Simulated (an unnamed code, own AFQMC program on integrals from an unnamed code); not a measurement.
# TiGe (singlet): AFQMC on the coupled-cluster ladder at distance Ti1–Ge2 = 4.096 Å, def2-SVP

How near does AFQMC come to the top of the ladder for TiGe (singlet)?

Computed with the unnamed code, Gaussian basis, and an in-house AFQMC program on its integrals; all values are calculated. Level: def2-SVP, frozen cores.

The runs, in order: PBE (unrestricted); r2SCAN (unrestricted); PBE0 (unrestricted); B3LYP (unrestricted); B2PLYP (unrestricted); CCSD(T) on RHF; Phaseless AFQMC, single-determinant trial on RHF; UHF; CCSD(T) on UHF; Phaseless AFQMC, CISD trial on UHF; Phaseless AFQMC, single-determinant trial on UHF.

21 further runs of the same task are left out: 21 that didn't finish. Runs told in other sessions of the task aren't counted.

## (1) The system

The geometry derives from a PBE0/def2-TZVP stationary point (not a proven minimum). One bond is set to the value named and the two fragments are kept rigid. No spin-orbit coupling is included. The filled d shell of Ge may be among the frozen orbitals whatever the setting's name suggests.

2 atoms, charge 0, spin multiplicity 1.

Atoms are counted from 1 here; the program's logs count them from 0.

No contacts short enough for the rule that draws bonds.

Geometry (Å):

```xyz
2
charge 0, multiplicity 1
Ti    0.00000    0.00000    0.00000
Ge    0.00000    0.00000    4.09600
```

## (2) PBE (unrestricted)

File in.yaml:

```yaml
crystal:
  periodic: [false, false, false]
  atoms:
    - {symbol: Ti, position_ang: [0.000000, 0.000000, 0.000000]}
    - {symbol: Ge, position_ang: [0.000000, 0.000000, 4.096000]}
basis:
  gaussian: {orbitals: def2-SVP}
magnetization: {spin_polarized: true, initial_magnetization: 0}
hamiltonian: {xc: {name: PBE}}
output: {orbitals: {seedname: orbitals}}
```

Run with:

```bash
> dft run in.yaml --threads 1 --pin off --events-out ev --progress --plain --max-ram 1382MiB
```

Output:

```text
Functional definition: PBE
  name "PBE"
  cite "Perdew, Burke & Ernzerhof, Phys. Rev. Lett. 77, 3865 (1996) doi:10.1103/PhysRevLett.77.3865"
  parent pbe
  parameter kappa = 0.804
  parameter beta = 0.06672455060314922
  exchange = pbe_x(kappa = kappa, mu = beta*pi^2/3)
  correlation = pbe_c(beta = beta)
731 factors; their error is unknown
mean field evaluation 1: about -79514.2018 eV, gradient 9.3e1 eV
mean field evaluation 2: about -78354.0724 eV, gradient 2.0e2 eV
mean field evaluation 4: about -79282.5857 eV, gradient 1.6e2 eV
mean field evaluation 8: about -79575.5306 eV, gradient 3.7e1 eV
mean field evaluation 16: about -79601.1550 eV, gradient 2.2e-1 eV
mean field evaluation 32: about -79602.9370 eV, gradient 6.7e-2 eV
mean field evaluation 64: about -79602.9552 eV, gradient 4.3e-5 eV
mean field evaluation 96: about -79602.8998 eV, gradient 1.8e0 eV
mean field evaluation 128: about -79602.4813 eV, gradient 2.0e-1 eV
mean field evaluation 160: about -79600.6930 eV, gradient 1.3e1 eV
mean field evaluation 192: about -79602.6955 eV, gradient 1.9e0 eV
mean field evaluation 224: about -79602.9552 eV, gradient 1.8e-6 eV
mean field evaluation 256: about -79602.9742 eV, gradient 7.3e-2 eV
mean field evaluation 288: about -79602.3735 eV, gradient 6.9e0 eV
mean field evaluation 320: about -79602.9082 eV, gradient 1.4e0 eV
mean field evaluation 352: about -79600.5380 eV, gradient 1.4e1 eV
mean field evaluation 384: about -79601.8521 eV, gradient 9.6e0 eV
mean field evaluation 416: about -79600.5250 eV, gradient 6.9e0 eV
mean field -79602.95520495 eV, -2925.3546469610 hartree, gradient 9.2e-6 eV, S^2 2.240952; 19 other end points of the search recorded, 0 dependent functions left out
reference -79602.95524492 eV, -2925.3546484296 hartree; 27, 27 occupied and 36, 36 virtual orbitals, 731 factors
Total energy: -79602.95524492 eV, -2925.3546484296 hartree
```

Run time: 82 s. Hardware: 1 thread of AMD EPYC 7R13 (Zen 3), shared host.

From the report: ⟨S²⟩ of the determinant 2.241 (pure singlet: 0.00). The determinant of PBE (⟨S²⟩ 2.24) is far from a pure spin state, so its energy mixes those of several spin states; that is harmless only where they are near-degenerate.

## (3) r2SCAN (unrestricted)

Edit in.yaml of step 2 so:

```diff
@@ -8,3 +8,2 @@
 magnetization: {spin_polarized: true, initial_magnetization: 0}
-hamiltonian: {xc: {name: PBE}}
-output: {orbitals: {seedname: orbitals}}
+hamiltonian: {xc: {name: r2SCAN}}
```

The command is unchanged.

Output, cut to the lines that bear on the results:

```text
Functional definition: r2SCAN
  name "r2SCAN"
  cite "Furness, Kaplan, Ning, Perdew & Sun, J. Phys. Chem. Lett. 11, 8208 (2020) doi:10.1021/acs.jpclett.0c02405"
  cite "Furness, Kaplan, Ning, Perdew & Sun, J. Phys. Chem. Lett. 11, 9248 (2020) doi:10.1021/acs.jpclett.0c03077"
  parent r2scan
[...]
731 factors; their error is unknown
[...]
mean field -79616.68978867 eV, -2925.8593836030 hartree, gradient 9.7e-6 eV, S^2 2.634105; 27 other end points of the search recorded, 0 dependent functions left out
reference -79616.68981250 eV, -2925.8593844788 hartree; 27, 27 occupied and 36, 36 virtual orbitals, 731 factors
Total energy: -79616.68981250 eV, -2925.8593844788 hartree
```

It took 3.8 min on 1 thread of AMD EPYC 7R13 (Zen 3), shared host.

From the report: ⟨S²⟩ of the determinant 2.634 (pure singlet: 0.00). The determinant of r2SCAN (⟨S²⟩ 2.63) is far from a pure spin state, so its energy mixes those of several spin states; that is harmless only where they are near-degenerate.

## (4) PBE0 (unrestricted)

Edit in.yaml of step 3 so:

```diff
@@ -8,2 +8,3 @@
 magnetization: {spin_polarized: true, initial_magnetization: 0}
-hamiltonian: {xc: {name: r2SCAN}}
+hamiltonian: {xc: {name: PBE0}}
+output: {orbitals: {seedname: orbitals}}
```

Same command.

Output, cut to the lines that bear on the results:

```text
Functional definition: PBE0
  name "PBE0"
  cite "Adamo & Barone, J. Chem. Phys. 110, 6158 (1999) doi:10.1063/1.478522"
  cite "Perdew, Burke & Ernzerhof, Phys. Rev. Lett. 77, 3865 (1996) doi:10.1103/PhysRevLett.77.3865"
  parent pbe
[...]
666 factors; integrals over basis functions are off by at most 2.2e-4 eV
[...]
mean field -79605.32063554 eV, -2925.4415749319 hartree, gradient 3.1e-6 eV, S^2 2.256833; 35 other end points of the search recorded, 0 dependent functions left out
reference -79605.32066566 eV, -2925.4415760385 hartree; 27, 27 occupied and 36, 36 virtual orbitals, 666 factors
Total energy: -79605.32066566 eV, -2925.4415760385 hartree
```

It took 4.9 min on 1 thread of AMD EPYC 7R13 (Zen 3), shared host; peak memory 0.27 GiB.

From the report: ⟨S²⟩ of the determinant 2.257 (pure singlet: 0.00). The determinant of PBE0 (⟨S²⟩ 2.26) is far from a pure spin state, so its energy mixes those of several spin states; that is harmless only where they are near-degenerate.

## (5) B3LYP (unrestricted)

Edit in.yaml of step 4 so:

```diff
@@ -8,3 +8,2 @@
 magnetization: {spin_polarized: true, initial_magnetization: 0}
-hamiltonian: {xc: {name: PBE0}}
-output: {orbitals: {seedname: orbitals}}
+hamiltonian: {xc: {name: B3LYP}}
```

Same command.

Output, cut to the lines that bear on the results:

```text
Functional definition: B3LYP
  name "B3LYP"
  cite "Stephens, Devlin, Chabalowski & Frisch, J. Phys. Chem. 98, 11623 (1994) doi:10.1021/j100096a001"
  cite "Becke, Phys. Rev. A 38, 3098 (1988) doi:10.1103/PhysRevA.38.3098"
  cite "Lee, Yang & Parr, Phys. Rev. B 37, 785 (1988) doi:10.1103/PhysRevB.37.785"
  cite "Vosko, Wilk & Nusair, Can. J. Phys. 58, 1200 (1980) doi:10.1139/p80-159"
[...]
666 factors; integrals over basis functions are off by at most 2.2e-4 eV
[...]
mean field -79619.70492489 eV, -2925.9701878152 hartree, gradient 1.1e-6 eV, S^2 2.047362; 19 other end points of the search recorded, 0 dependent functions left out
reference -79619.70513657 eV, -2925.9701955946 hartree; 27, 27 occupied and 36, 36 virtual orbitals, 666 factors
Total energy: -79619.70513657 eV, -2925.9701955946 hartree
```

Wall time 2 min (1 thread of AMD EPYC 7R13 (Zen 3), shared host); peak memory 0.27 GiB.

From the report: ⟨S²⟩ of the determinant 2.047 (pure singlet: 0.00). The determinant of B3LYP (⟨S²⟩ 2.05) is far from a pure spin state, so its energy mixes those of several spin states; that is harmless only where they are near-degenerate.

## (6) B2PLYP (unrestricted)

Edit in.yaml of step 5 so:

```diff
@@ -8,2 +8,3 @@
 magnetization: {spin_polarized: true, initial_magnetization: 0}
-hamiltonian: {xc: {name: B3LYP}}
+hamiltonian: {xc: {name: B2PLYP}}
+correlation: {electrons: outside_noble_gas}
```

Launched as before.

Output, cut to the lines that bear on the results:

```text
Functional definition: B2PLYP
  name "B2PLYP"
  cite "Grimme, J. Chem. Phys. 124, 034108 (2006) doi:10.1063/1.2148954"
  cite "Becke, Phys. Rev. A 38, 3098 (1988) doi:10.1103/PhysRevA.38.3098"
  cite "Lee, Yang & Parr, Phys. Rev. B 37, 785 (1988) doi:10.1103/PhysRevB.37.785"
[...]
666 factors; integrals over basis functions are off by at most 2.2e-4 eV
[...]
mean field -79599.26626642 eV, -2925.2190809706 hartree, gradient 8.4e-10 eV, S^2 2.057136; 21 other end points of the search recorded, 0 dependent functions left out
23 core orbitals not correlated: weight in the atoms' cores, before any rotation towards them, 1.000 or more for the frozen orbitals, at most 0.000 for the correlated occupied ones
reference -79599.26639696 eV, -2925.2190857678 hartree; 4, 4 occupied and 36, 36 virtual orbitals, 666 factors
second order -2.59473213 eV of doubles, -0.00000000 eV of singles
Total energy: -79599.96697464 eV, -2925.2448315225 hartree
```

It took 4.3 min on 1 thread of AMD EPYC 7R13 (Zen 3), shared host; peak memory 0.26 GiB.

From the report: ⟨S²⟩ of the determinant 2.057 (pure singlet: 0.00). The determinant of B2PLYP (⟨S²⟩ 2.06) is far from a pure spin state, so its energy mixes those of several spin states; that is harmless only where they are near-degenerate.

## (7) CCSD(T) on RHF

File in.yaml:

```yaml
crystal:
  periodic: [false, false, false]
  atoms:
    - {symbol: Ti, position_ang: [0.000000, 0.000000, 0.000000]}
    - {symbol: Ge, position_ang: [0.000000, 0.000000, 4.096000]}
basis:
  gaussian: {orbitals: def2-SVP}
magnetization: {spin_polarized: false}
correlation: {method: ccsd_t, electrons: outside_noble_gas, hamiltonian_folder: ham}
```

The command is unchanged.

Output, cut to the lines that bear on the results:

```text
Functional definition: HF
  name "HF"
  cite "Fock, Z. Phys. 61, 126 (1930) doi:10.1007/BF01340294"
  parent pbe
[...]
666 factors; integrals over basis functions are off by at most 2.2e-4 eV
[...]
mean field -79544.32304000 eV, -2923.1999546412 hartree, gradient 2.7e-6 eV, S^2 0.000000; 29 other end points of the search recorded, 0 dependent functions left out; unrestricted orbitals would lower it
[...]
determinant -79544.32304000 eV, -2923.1999546412 hartree, with singles and doubles -79548.26636079 eV, -2923.3448690077 hartree
determinant -79544.31433780 eV, -2923.1996348416 hartree, with singles and doubles -79548.26839468 eV, -2923.3449437516 hartree
determinant -79544.30186306 eV, -2923.1991764032 hartree, with singles and doubles -79548.26700938 eV, -2923.3448928427 hartree
determinant -79544.30162702 eV, -2923.1991677287 hartree, with singles and doubles -79548.26775323 eV, -2923.3449201788 hartree
[...]
determinant -79544.21741340 eV, -2923.1960729353 hartree, with no singles and doubles
determinant -79544.05915470 eV, -2923.1902570355 hartree, with singles and doubles -79548.19333163 eV, -2923.3421852354 hartree
[...]
unrestricted determinant -79548.44975003 eV, -2923.3516084378 hartree, S^2 2.3634
23 core orbitals not correlated: weight in the atoms' cores, before any rotation towards them, 1.000 or more for the frozen orbitals, at most 0.000 for the correlated occupied ones
reference -79544.29967250 eV, -2923.1990959015 hartree; 4, 4 occupied and 36, 36 virtual orbitals, 666 factors
second order -2.48374023 eV of doubles, -0.00000000 eV of singles
cycle   1  -4.17565232 eV  change   -1.4e-6 eV  update   1.0e-5
[...]
cycle  11  -4.17563065 eV  change    3.7e-6 eV  update   2.3e-6
perturbative correction -0.28280140 eV, -0.0103927596 hartree
WARN: the results are in doubt because among natural orbitals the method converges to other amplitudes
Total energy: -79548.75810454 eV, -2923.3629402572 hartree
In doubt: among natural orbitals the method converges to other amplitudes
```

It took 5.9 min on 1 thread of AMD EPYC 7R13 (Zen 3), shared host.

From the report: correlation -4.4584 eV; T1 0.024; largest double amplitude 0.54. The program marks this result as in doubt; its last lines say why.

This run also writes the integrals to the folder ham.

## (8) Phaseless AFQMC, single-determinant trial on RHF

It reads the integrals that the CCSD(T) run on this determinant wrote.

Run with:

```bash
> afqmc ham --method phaseless --trial hf --walkers 120 --populations 1 --least-time 40 --time-step 0.005 --steps-per-block 20 --equilibration-blocks 160 --max-blocks 600 --target-error 0.00204 --factor-cut 1e-05 --seed 217 --taylor-order 6
```

Output:

```text
orbitals 40  electrons 4 4  factors 316 of 666
reference energy -2923.19909590 Eh
energy of the start -2923.199096 Eh
 block  time / (1/Eh)  mean weight  energy / Eh
     1     0.100  1.0003  -2923.212788
     2     0.200  1.0002  -2923.223783
     3     0.300  1.0004  -2923.234859
     4     0.400  1.0003  -2923.243343
     5     0.500  1.0000  -2923.252516
     6     0.600  0.9997  -2923.261007
     7     0.700  1.0018  -2923.268605
     8     0.800  1.0007  -2923.276963
     9     0.900  1.0003  -2923.280988
    10     1.000  1.0003  -2923.287397
    20     2.000  0.9997  -2923.299511
    39     3.900  0.9998  -2923.321358
    58     5.800  1.0007  -2923.341143
    77     7.700  1.0004  -2923.329977
    96     9.600  0.9995  -2923.339799
   115    11.500  1.0003  -2923.329950
   134    13.400  0.9986  -2923.355968
   153    15.300  0.9996  -2923.360052
   172    17.200  1.0016  -2923.388058
   191    19.100  0.9985  -2923.343924
   210    21.000  0.9978  -2923.486420
   229    22.900  1.0002  -2923.362486
   248    24.800  0.9999  -2923.358644
   267    26.700  0.9997  -2923.360235
   286    28.600  1.0008  -2923.371333
   305    30.500  1.0013  -2923.346121
   324    32.400  1.0013  -2923.352928
   343    34.300  1.0011  -2923.346609
   362    36.200  1.0002  -2923.360643
   381    38.100  0.9977  -2923.414625
   400    40.000  1.0034  -2923.356797
   419    41.900  1.0015  -2923.376412
   438    43.800  1.0025  -2923.405187
   457    45.700  0.9999  -2923.346730
   476    47.600  1.0000  -2923.387328
   495    49.500  0.9997  -2923.368413
   514    51.400  0.9969  -2923.376098
   533    53.300  1.0002  -2923.362289
   552    55.200  0.9997  -2923.349917
   571    57.100  0.9994  -2923.370164
   590    59.000  1.0023  -2923.397066
   609    60.900  1.0012  -2923.386468
   628    62.800  0.9979  -2923.376144
   647    64.700  1.0016  -2923.356243
   666    66.600  1.0006  -2923.382468
   685    68.500  0.9998  -2923.412396
   704    70.400  1.0014  -2923.331968
   723    72.300  1.0016  -2923.352314
   742    74.200  0.9944  -2923.341527
blocks merged  error / Eh  count
     1  0.001111  600
     2  0.001398  300
     4  0.001795  150
     8  0.002234  75
    16  0.002565  37
    32  0.003065  18
    64  0.003587  9
energy -2923.368300 +/- 0.003065 Eh
```

Energy -79548.9040 ± 0.0834 eV. Caveats: constraint bias not in the error; error above the target; other amplitudes.

(Continued in part 2 of 2.)
